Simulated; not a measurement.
**H₄OSiZn: trial inputs and their diagnosis**

Aim: try 3 inputs for H₄OSiZn as typed, read how each ends, and find what has to change.

Method: the settings change from run to run; program: unnamed code, Gaussian basis.

### 1 The geometry

An earlier PBE0-D4 in a triple-zeta def2 set relaxation fixed the geometry.

7 atoms, charge 0, spin multiplicity 1.

Atoms are counted from 1 here; the program's logs count them from 0.

Bond lengths: O1–Zn2 1.783 Å, O1–H4 0.958 Å, Zn2–Si3 2.341 Å, Si3–H5 1.489 Å, Si3–H6 1.489 Å, Si3–H7 1.490 Å. Angles: Zn2–O1–H4 118.0°, O1–Zn2–Si3 176.1°, Zn2–Si3–H5 111.3°, Zn2–Si3–H6 111.4°, Zn2–Si3–H7 110.9°, H5–Si3–H6 107.8°, H5–Si3–H7 107.7°, H6–Si3–H7 107.6°.

### 2 Try 1

The input, in.yaml:

```yaml
crystal:
  periodic: [false, false, false]
  atoms:
    - {symbol: O, position_ang: [-0.931946, -1.377028, -0.088185]}
    - {symbol: Zn, position_ang: [-0.328071, -0.495112, -0.030059]}
    - {symbol: Si, position_ang: [0.542032, 0.605339, 0.038182]}
    - {symbol: H, position_ang: [-1.502827, -1.312307, -0.092345]}
    - {symbol: H, position_ang: [1.245566, 0.494068, -0.501014]}
    - {symbol: H, position_ang: [0.850124, 0.729453, 1.012160]}
    - {symbol: H, position_ang: [0.145976, 1.355588, -0.246209]}
basis:
  gaussian: {orbitals: x2c-TZVPPall}
hamiltonian: {xc: {name: rPW86-PBE}, dispersion: d3bj}
output: {forces: true}
```

On the command line:

```console
> dft run in.yaml --threads 2 --pin off --events-out ev --progress --plain --max-ram 4352MiB
```

What it wrote:

```text
Functional definition: rPW86-PBE
  name "rPW86-PBE"
  cite "Murray, Lee & Langreth, J. Chem. Theory Comput. 5, 2754 (2009) doi:10.1021/ct900365q"
  cite "Perdew, Burke & Ernzerhof, Phys. Rev. Lett. 77, 3865 (1996) doi:10.1103/PhysRevLett.77.3865"
  parent pbe
  exchange = rpw86_x
  correlation = pbe_c
1178 factors; their error is unknown
mean field evaluation 1: about -58811.8553 eV, gradient 1.5e2 eV
mean field evaluation 2: about -58764.3389 eV, gradient 2.6e2 eV
mean field evaluation 4: about -58837.4110 eV, gradient 1.2e1 eV
mean field evaluation 8: about -58837.6633 eV, gradient 1.8e-1 eV
mean field evaluation 16: about -58837.6518 eV, gradient 1.1e-3 eV
mean field -58837.65175780 eV, -2162.2438205062 hartree, gradient 7.4e-5 eV, S^2 0.000000; 0 other end points of the search recorded, 0 dependent functions left out
the calculation of the forces begins
reference -58837.65185817 eV, -2162.2438241949 hartree; 28, 28 occupied and 165, 165 virtual orbitals, 1178 factors
Total energy: -58837.79173649 eV, -2162.2489646282 hartree
Relativity: scalar
Atom 0 at    -0.931946    -1.377028    -0.088185 Å, force     7.034106  -129.897042    -7.179047 eV/Å
Atom 1 at    -0.328071    -0.495112    -0.030059 Å, force    50.519503    75.433516     5.027871 eV/Å
Atom 2 at     0.542032     0.605339     0.038182 Å, force    13.687119    11.568718    22.415444 eV/Å
Atom 3 at    -1.502827    -1.312307    -0.092345 Å, force   -96.571557     4.945543    -1.053990 eV/Å
Atom 4 at     1.245566     0.494068    -0.501014 Å, force    37.656064    -5.524164   -28.150321 eV/Å
Atom 5 at     0.850124     0.729453     1.012160 Å, force     8.025714     3.658708    23.507166 eV/Å
Atom 6 at     0.145976     1.355588    -0.246209 Å, force   -20.350951    39.814721   -14.567123 eV/Å
Dipole moment:    -0.438119    -0.326297    -0.025860 e Å
```

Wall time 12 s (2 threads of AMD EPYC 7R43, shared host).

What is wrong: The run converged, but a converged run isn't a right one. The geometry is squeezed well below its size. The shortest distance is 0.57 Å (O1–H4), against 0.96 Å in the relaxed molecule. Its energy is no property of the relaxed molecule. Cure: use the relaxed coordinates.

### 3 Try 2

The input, in.yaml:

```yaml
crystal:
  periodic: [true, true, true]
  atoms:
    - {symbol: O, position_ang: [-1.553243, -2.295047, -0.125978]}
    - {symbol: Zn, position_ang: [-0.546786, -0.825187, -0.042941]}
    - {symbol: Si, position_ang: [0.903386, 1.008898, 0.063636]}
    - {symbol: H, position_ang: [-2.504712, -2.187179, -0.153909]}
    - {symbol: H, position_ang: [2.075944, 0.823447, -0.835024]}
    - {symbol: H, position_ang: [1.416873, 1.215754, 1.445943]}
    - {symbol: H, position_ang: [0.208537, 2.259313, -0.351727]}
basis:
  gaussian: {orbitals: aug-cc-pVDZ}
hamiltonian: {xc: {name: B97M-V}}
output: {forces: true}
```

Launched as before.

What it wrote:

```text
Error: YAML parse error: error: line 2 column 3: crystal: missing field `lattice` (a structure is typed as `lattice` and `atoms`, a molecule's as `atoms` in Å alone, or read from a run's directory, `checkpoint`)
 --> <input>:2:3
  |
1 | crystal:
2 |   periodic: [true, true, true]
  |   ^ crystal: missing field `lattice` (a structure is typed as `lattice` and `atoms`, a molecule's as `atoms` in Å alone, or read from a run's directory, `checkpoint`)
3 |   atoms:
4 |     - {symbol: O, position_ang: [-1.553243, -2.295047, -0.125978]}
  |
```

Run time: 0.1 s. Hardware: 2 threads of AMD EPYC 7R43, shared host.

**Diagnosis.** Refused before any calculation. The molecule is marked periodic without a cell. Fix: set periodic to false, or give a lattice.

### 4 Try 3

The input, in.yaml:

```yaml
crystal:
  periodic: [false, false, false]
  atoms:
    - {symbol: O, position_ang: [-1.553243, -2.295047, -0.125978]}
    - {symbol: Zn, position_ang: [-0.546786, -0.825187, -0.042941]}
    - {symbol: Si, position_ang: [0.903386, 1.008898, 0.063636]}
    - {symbol: H, position_ang: [-2.504712, -2.187179, -0.153909]}
    - {symbol: H, position_ang: [2.075944, 0.823447, -0.835024]}
    - {symbol: H, position_ang: [1.416873, 1.215754, 1.445943]}
    - {symbol: H, position_ang: [0.208537, 2.259313, -0.351727]}
basis:
  gaussian: {orbitals: def2-mTZVP, point_charges: [{charge: 2.00, position_ang: [6.287, 0.151, 0.197]}]}
hamiltonian: {xc: {name: B3LYP-D3}}
scf: {lower_state_search: full}
output: {forces: true}
```

Launched as before.

What it wrote:

```text
Error: YAML parse error: error: line 13 column 19: hamiltonian.xc: no functional is named "B3LYP-D3"; the names, which are not case-sensitive, are SVWN5, SPW92, PBE, PBE0, PBEsol, revPBE, revPBE0, RPBE, rPW86-PBE, HSE06, wPBEh, LC-wPBE, HISS, HF, BLYP, B3LYP, B3LYP5, BHLYP, CAM-B3LYP, r2SCAN, r2SCANh, r2SCAN0, r2SCAN50, B97, wB97, wB97X, wB97X-V, B97M-V, wB97M-V, B2PLYP, B2GP-PLYP, PBE0-DH, PBE-QIDH
  --> <input>:13:19
   |
11 | basis:
12 |   gaussian: {orbitals: def2-mTZVP, point_charges: [{charge: 2.00, position_ang: [6.…
13 | hamiltonian: {xc: {name: B3LYP-D3}}
   |                   ^ hamiltonian.xc: no functional is named "B3LYP-D3"; the names, which are not case-sensitive, are SVWN5, SPW92, PBE, PBE0, PBEsol, revPBE, revPBE0, RPBE, rPW86-PBE, HSE06, wPBEh, LC-wPBE, HISS, HF, BLYP, B3LYP, B3LYP5, BHLYP, CAM-B3LYP, r2SCAN, r2SCANh, r2SCAN0, r2SCAN50, B97, wB97, wB97X, wB97X-V, B97M-V, wB97M-V, B2PLYP, B2GP-PLYP, PBE0-DH, PBE-QIDH
14 | scf: {lower_state_search: full}
15 | output: {forces: true}
   |
```

Wall time 0.05 s (2 threads of AMD EPYC 7R43, shared host).

Diagnosis: Refused before any calculation. The method's name isn't one that the program takes here. 

### 5 How the tries ended

```tsv
try	level	ended	cause	time
1	rPW86-PBE/x2c-TZVPPall	converged	the geometry is squeezed well below its size	12 s
2	B97M-V/aug-cc-pVDZ	refused	the molecule is marked periodic without a cell	0.1 s
3	B3LYP-D3/def2-mTZVP	refused	the method's name isn't one that the program takes here	0.05 s
```

1 converged, 2 refused. A refusal costs next to no computing time. The dangerous case is the input that converges on a wrong geometry, charge, spin, basis or grid: often only a look at the input shows it.
